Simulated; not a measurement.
# FePt3 (Pm-3m): seeking the equilibrium cell, part 3 of 4

Aim: the volume at which the pressure of FePt3 (Pm-3m) vanishes.

DFT r²SCAN, scalar-relativistic, plane waves, PAW. The steps go on from the part before.

## 6. A new volume, run 5

The input, input.yaml:

```yaml
crystal:
  lattice:
    - [3.8747886414, 0.0, 0.0]
    - [0.0, 3.8747886414, 0.0]
    - [0.0, 0.0, 3.8747886414]
  atoms:
    - { symbol: Fe, position: [0.0, 0.0, 0.0], spin: 3.95 }
    - { symbol: Pt, position: [0.0, 0.5, 0.5] }
    - { symbol: Pt, position: [0.5, 0.0, 0.5] }
    - { symbol: Pt, position: [0.5, 0.5, 0.0] }
basis:
  ecutwfc: 500
  ecutrho_ratio: 4
kpoints:
  mp_grid: { grid: [10, 10, 10] }
hamiltonian:
  xc: r2scan
scf:
  occupations: { method: gaussian, width: 0.05 }
output:
  forces: true
  stress: true
  eigenvalues: true
  populations: true
magnetization:
  spin_polarized: true
```

Launch:

```console
> dft run input.yaml --threads 4 --pin off --max-ram 10240MiB --backend cpu --events-out ev --progress --plain --runs-dir out
```

The program printed:

```text
Warning: RAYON_NUM_THREADS=4 ignored (pool sized by the plan → 4); use --threads N
Engine: dft, x86_64-unknown-linux-gnu
Pseudopotentials: kind: paw
Pseudopotential: Fe, paw, valence charge 16, recommended cutoff 500 eV (meta_gga), Fe.paw
Pseudopotential: Pt, paw, valence charge 18, recommended cutoff 500 eV (meta_gga), Pt.paw
Functional definition: r2SCAN
  parameter k0 = 0.174
  parameter k1 = 0.065
  parameter a1 = 4.9479
  exchange = r2scan_x(k0 = k0, k1 = k1, a1 = a1)
  correlation = r2scan_c
Crystal: 4 atoms, lattice volume = 58.176 Å³
Basis set: ecut = 500 eV, 1419 PW (Γ), exchange–correlation on 120×120×120 points (64 copies of the dense FFT grid, shifted against one another)
Bands: 45, of which v1, the nominal top of the filled ones, is band 35 counted from 1 (34 counted from 0)
Symmetry: 48 space group operations
Space group: Pm-3m (ITA 221), of the structure as read, at distance tolerance 3.9e-5 Å
Magnetic group: BNS 221.92 (UNI 1594), of the structure as read, at distance tolerance 3.9e-5 Å
k-points: 56 of 1000
Non-local potential: Fe, projectors of the file, l = 0: 3, l = 1: 2, l = 2: 3, l = 3: 1
Non-local potential: Pt, projectors of the file, l = 0: 3, l = 1: 2, l = 2: 2, l = 3: 1
PAW form: soft (Blöchl's): semilocal exchange-correlation on the pseudo side does not see the compensation charge
PAW frozen core: Fe, regenerated for the run's functional (the file was generated under x = pbe(κ = 0.804, μ = 0.2195149727645171), c = pbe(β = 0.06672455060314922))
PAW frozen core: Pt, regenerated for the run's functional (the file was generated under x = pbe(κ = 0.804, μ = 0.2195149727645171), c = pbe(β = 0.06672455060314922))
PAW one-centre angular grid: Fe, 590 points (default); XC on 160 Gauss nodes
PAW one-centre angular grid: Pt, 590 points (default); XC on 160 Gauss nodes
Initial density: superposition of atomic densities (chi_scale 0.1, normalization cell)
Starting moments: Σ|m| = 3.95 μB on 1 of 4 sites
Initial wavefunctions: pseudopotential atomic-orbital guess
Functional: x = r2scan, c = r2scan; τ floored in thin density (d = 2e-4 eV/Å³)
SCF iter   1: F=—  HF=-42097.631049 eV  |F-HF|=—  |Δ(HF+E_count)|=         —  Δρ=5.11e-2 (↑2.67e-2 ↓5.11e-2)  dr2=3.07e0  dr2_τ=4.07e-2  dr2_m=1.53e-1  M=4.377 μB ∫|m|=4.444 μB  β_m=1.00  ethr=3.10e-3  ⟨swp⟩=5.9  Hψ=17230  notcnv=0  defer=5
Mixer restart at iter 1: flushing history
preconditioner: auto → Kerker (q_TF=auto, 2.814 Å⁻¹)  [metal: Δε(μ)=0.015 eV  Ē_g=9.808 eV  σ=0.050 eV  W_gap=0.17  n_scr=26 (ndim 8)  ℏωp=30.0 eV  f_vac=0.000  D(μ)=3.52/eV (n_scr^D=32)]
spin=Collinear: Kerker preconditioning applied to the charge; magnetization (m = ρ↑ − ρ↓) channel mixes plain (no charge-response kernel on spin).
SCF iter   2: F=—  HF=-42097.278987 eV  |F-HF|=—  |Δ(HF+E_count)|=   3.52e-1  Δρ=2.86e-2 (↑2.01e-2 ↓2.86e-2)  dr2=1.26e0  dr2_τ=1.75e-2  dr2_m=1.32e-2  M=4.466 μB ∫|m|=4.646 μB  β_m=1.00  ethr=3.10e-3  ⟨swp⟩=2.0  Hψ=6630  notcnv=0  defer=391  κ⁻¹=1.0e0(r=1)
SCF iter   3: F=—  HF=-42097.325223 eV  |F-HF|=—  |Δ(HF+E_count)|=   4.62e-2  Δρ=1.02e-2 (↑9.31e-3 ↓1.02e-2)  dr2=1.69e-1  dr2_τ=2.36e-3  dr2_m=2.12e-3  M=4.649 μB ∫|m|=4.949 μB  β_m=1.00  ethr=1.80e-3  ⟨swp⟩=2.5  Hψ=8301  notcnv=0  defer=391  κ⁻¹=7.8e-2(r=2)
SCF iter   4: F=—  HF=-42097.409725 eV  |F-HF|=—  |Δ(HF+E_count)|=         —  Δρ=5.99e-3 (↑4.86e-3 ↓5.99e-3)  dr2=3.24e-2  dr2_τ=9.87e-4  dr2_m=3.52e-3  M=4.800 μB ∫|m|=5.136 μB  β_m=1.00  ethr=2.42e-4  ⟨swp⟩=2.5  Hψ=8646  notcnv=0  defer=417
Mixer restart at iter 4: flushing history
SCF iter   5: F=—  HF=-42097.407785 eV  |F-HF|=—  |Δ(HF+E_count)|=   1.94e-3  Δρ=3.60e-3 (↑3.60e-3 ↓3.59e-3)  dr2=1.62e-2  dr2_τ=4.91e-4  dr2_m=2.19e-4  M=4.826 μB ∫|m|=5.165 μB  β_m=1.00  ethr=4.63e-5  ⟨swp⟩=2.0  Hψ=6478  notcnv=0  defer=420  κ⁻¹=1.0e0(r=1)
SCF iter   6: F=—  HF=-42097.407648 eV  |F-HF|=—  |Δ(HF+E_count)|=   1.37e-4  Δρ=2.05e-3 (↑1.90e-3 ↓2.05e-3)  dr2=3.64e-3  dr2_τ=1.58e-4  dr2_m=3.49e-4  M=4.822 μB ∫|m|=5.167 μB  β_m=1.00  ethr=2.31e-5  ⟨swp⟩=1.7  Hψ=5635  notcnv=0  defer=421  κ⁻¹=7.7e-2(r=2)
SCF iter   7: F=—  HF=-42097.411276 eV  |F-HF|=—  |Δ(HF+E_count)|=   3.63e-3  Δρ=1.35e-3 (↑1.33e-3 ↓1.35e-3)  dr2=6.79e-4  dr2_τ=9.49e-5  dr2_m=6.55e-4  M=4.757 μB ∫|m|=5.100 μB  β_m=1.00  ethr=5.20e-6  ⟨swp⟩=2.1  Hψ=8511  notcnv=0  defer=421  κ⁻¹=1.3e-2(r=3)
SCF iter   8: F=—  HF=-42097.412769 eV  |F-HF|=—  |Δ(HF+E_count)|=   1.49e-3  Δρ=4.45e-4 (↑3.82e-4 ↓4.45e-4)  dr2=2.25e-4  dr2_τ=4.01e-6  dr2_m=1.59e-5  M=4.675 μB ∫|m|=5.002 μB  β_m=1.00  ethr=9.70e-7  ⟨swp⟩=2.0  Hψ=9323  notcnv=0  defer=421  κ⁻¹=7.3e-3(r=4)
[... 1 line left out ...]
SCF iter  10: F=—  HF=-42097.412425 eV  |F-HF|=—  |Δ(HF+E_count)|=   2.74e-4  Δρ=2.81e-4 (↑2.80e-4 ↓2.81e-4)  dr2=5.70e-5  dr2_τ=4.45e-6  dr2_m=2.83e-5  M=4.715 μB ∫|m|=5.042 μB  β_m=1.00  ethr=2.76e-7  ⟨swp⟩=2.0  Hψ=8952  notcnv=0  defer=421  κ⁻¹=2.3e-4(r=6)
SCF iter  11: F=—  HF=-42097.412513 eV  |F-HF|=—  |Δ(HF+E_count)|=   8.81e-5  Δρ=1.38e-4 (↑1.19e-4 ↓1.38e-4)  dr2=1.33e-5  dr2_τ=3.44e-7  dr2_m=4.15e-7  M=4.748 μB ∫|m|=5.083 μB  β_m=1.00  ethr=8.14e-8  ⟨swp⟩=2.0  Hψ=8984  notcnv=0  defer=421  κ⁻¹=1.4e-4(r=7)
SCF iter  12: F=—  HF=-42097.412493 eV  |F-HF|=—  |Δ(HF+E_count)|=   2.02e-5  Δρ=1.43e-4 (↑1.43e-4 ↓1.38e-4)  dr2=5.73e-6  dr2_τ=1.16e-6  dr2_m=8.83e-6  M=4.737 μB ∫|m|=5.071 μB  β_m=1.00  ethr=1.90e-8  ⟨swp⟩=2.0  Hψ=8957  notcnv=0  defer=421  κ⁻¹=7.8e-5(r=8)
SCF iter  13: F=—  HF=-42097.412511 eV  |F-HF|=—  |Δ(HF+E_count)|=   1.79e-5  Δρ=7.41e-5 (↑4.47e-5 ↓7.41e-5)  dr2=4.63e-6  dr2_τ=7.74e-8  dr2_m=3.62e-7  M=4.731 μB ∫|m|=5.063 μB  β_m=1.00  ethr=8.19e-9  ⟨swp⟩=2.0  Hψ=8963  notcnv=0  defer=421  κ⁻¹=8.4e-5(r=8)
SCF iter  14: F=—  HF=-42097.412518 eV  |F-HF|=—  |Δ(HF+E_count)|=   7.41e-6  Δρ=4.55e-5 (↑4.55e-5 ↓3.85e-5)  dr2=2.11e-6  dr2_τ=5.71e-8  dr2_m=3.56e-7  M=4.728 μB ∫|m|=5.059 μB  β_m=1.00  ethr=6.61e-9  ⟨swp⟩=2.0  Hψ=8472  notcnv=0  defer=421  κ⁻¹=1.9e-4(r=8)
SCF iter  15: F=—  HF=-42097.412520 eV  |F-HF|=—  |Δ(HF+E_count)|=   1.22e-6  Δρ=1.72e-5 (↑1.71e-5 ↓1.72e-5)  dr2=5.79e-7  dr2_τ=6.39e-9  dr2_m=1.52e-8  M=4.727 μB ∫|m|=5.058 μB  β_m=1.00  ethr=3.02e-9  ⟨swp⟩=2.0  Hψ=8656  notcnv=0  defer=421  κ⁻¹=3.9e-5(r=8)
SCF iter  16: F=—  HF=-42097.412520 eV  |F-HF|=—  |Δ(HF+E_count)|=   2.30e-7  Δρ=1.22e-5 (↑1.07e-5 ↓1.22e-5)  dr2=1.55e-7  dr2_τ=3.58e-9  dr2_m=2.09e-8  M=4.728 μB ∫|m|=5.059 μB  β_m=1.00  ethr=8.27e-10  ⟨swp⟩=2.0  Hψ=7811  notcnv=0  defer=421  κ⁻¹=1.3e-4(r=8)
SCF iter  17: F=—  HF=-42097.412520 eV  |F-HF|=—  |Δ(HF+E_count)|=   1.50e-7  Δρ=9.31e-6 (↑5.45e-6 ↓9.31e-6)  dr2=1.57e-7  dr2_τ=6.05e-10  dr2_m=7.54e-9  M=4.728 μB ∫|m|=5.060 μB  β_m=1.00  ethr=2.22e-10  ⟨swp⟩=2.0  Hψ=8957  notcnv=0  defer=421  κ⁻¹=4.4e-5(r=8)
SCF iter  18: F=—  HF=-42097.412520 eV  |F-HF|=—  |Δ(HF+E_count)|=   4.58e-9  Δρ=5.81e-6 (↑4.81e-6 ↓5.81e-6)  dr2=3.52e-8  dr2_τ=7.34e-10  dr2_m=1.89e-9  M=4.728 μB ∫|m|=5.059 μB  β_m=1.00  ethr=2.22e-10  ⟨swp⟩=2.0  Hψ=8543  notcnv=0  defer=421  κ⁻¹=6.8e-5(r=8)
SCF iter  19: F=-42097.412520 eV  HF=-42097.412520 eV  |F-HF|=1.43e-8  |Δ(HF+E_count)|=   2.46e-8  Δρ=5.62e-6 (↑2.11e-6 ↓5.62e-6)  dr2=3.49e-8  dr2_τ=4.21e-10  dr2_m=2.73e-9  M=4.728 μB ∫|m|=5.059 μB  ethr=5.03e-11  ⟨swp⟩=7.6  Hψ=21758  notcnv=0
SCF 1 converged in 19 iterations: F = -42097.412520 eV  dr2 = 3.49e-8
this state was not tested for a lower state beside it, because the mixer in use, unlike msr1, does not test its closes by its own steps (another_mixer; see scf.mixing.algorithm and scf.lower_state_search)
SCF converged after 19 iterations
Magnetization: 4.7278 μB (37.3639 up, 32.6361 down)
Absolute magnetization: 5.0601 μB (∫|ρ↑−ρ↓|, with the PAW one-centre terms)
Spin contamination: 0.1450 ħ² per cell (⟨S²⟩ above its minimum at these occupations)
Per-site moments (μB) at R_I (Å): [(3.5574029699777046, 1.1302043461494018), (0.4367246182734176, 1.1302043461494018), (0.43672461827341735, 1.1302043461494018), (0.43672461827341813, 1.1302043461494018)]
Free energy (F): -42097.412520 eV
Harris-Foulkes:  -42097.412520 eV  (|F-HF|=1.43e-8)
Internal energy: -42097.408590 eV  (E = F + TS)
E sigma→0 (E₀):  -42097.410555 eV
Entropy (-TS):   -0.003930 eV (-0.983 meV/atom)
Fermi energy:    21.998659 eV
--- Per-component energies (eV) ---
  E_band       = -719.533265
  E_kinetic    = 2257.688061
  E_local      = -6618.829502  (includes V_loc(G=0)·N_el)
  E_nonlocal   = 831.890567
  E_hartree    = 2565.387027
  E_xc         = -863.890613
  E_vxc        = -1181.410431  (∫ρ·V_xc dr)
  E_paw        = -29820.052033  (= ΣΔE_a)
  E_vpaw       = -1216.657335  (= ΣTr[D̂ρ^β])
  E_aug_tail   = 0.000772  (compensation charges beyond the density's cutoff)
  E_vtau       = 77.012113  (kinetic-family band-sum trace: ∫τ·v_τ [+ j·A + Jᵃ·Aᵃ] dr)
  E_ewald      = -10448.618912
  E_core_change = -0.983958  (= ΣΔE_core)
  E_smearing   = -0.003930  (= −TS)
  E_closure    = -0.000000  (closes the sum)
  Σ components = -42097.412520   (vs F -42097.412520, Δ=0.00e0)
--- Forces (eV/Å), atoms counted from 1 ---
  atom   1  Fe     0.00000000    -0.00000000    -0.00000000
  atom   2  Pt     0.00000000     0.00000000     0.00000000
  atom   3  Pt     0.00000000    -0.00000000     0.00000000
  atom   4  Pt     0.00000000    -0.00000000    -0.00000000
  max |Σ_I F_I| component: 1.02e-28 eV/Å
--- Stress (GPa, compression-positive) ---
        2.839370      -0.000000       0.000000
        0.000000       2.839370       0.000000
        0.000000       0.000000       2.839370
  P = ⅓ Tr σ = 2.8394 GPa (28.394 kbar)
--- Band table (eV; the first three rows and the last of 112) ---
  k-point 0 ↑: bands = ["-78.9224", "-78.8772", "-78.8772", "-72.3631", "-37.0286", "-37.0286", "-37.0286", "-32.7732", "-32.7732", "-32.7732", "-32.5194", "-32.5194", "-32.5194", "-32.3857", "-32.3857", "-32.3857", "11.4721", "14.2848", "14.6423", "14.6423", "14.9416", "14.9416", "14.9416", "17.3657", "17.3657", "17.3657", "18.5186", "18.5186", "20.2750", "20.2750", "20.2750", "20.8150", "20.8150", "21.7236", "22.2549", "22.2549", "22.2549", "23.5563", "23.5563", "23.5563", "30.5349", "30.5349", "31.7769", "33.1886", "33.1886"]
[... 3 lines left out ...]
--- Löwdin populations: 4 sites ---
  site symbol       q [e]    m [muB]
     0     Fe     15.2786     3.4765
     1     Pt     18.0069     0.4597
     2     Pt     18.0069     0.4597
     3     Pt     18.0069     0.4597
  spilling = 0.010011 (of n_electrons = 70.000000)
```

Run time: 50 s. Hardware: 4 threads of AMD EPYC (Zen 3), shared host; peak memory 0.73 GiB.

Result: volume 14.544 Å³/atom, pressure 2.84 GPa, no gap, moments in the atoms' spheres Fe 3.56; Pt 0.44 μB.

(Continued in part 4 of 4.)
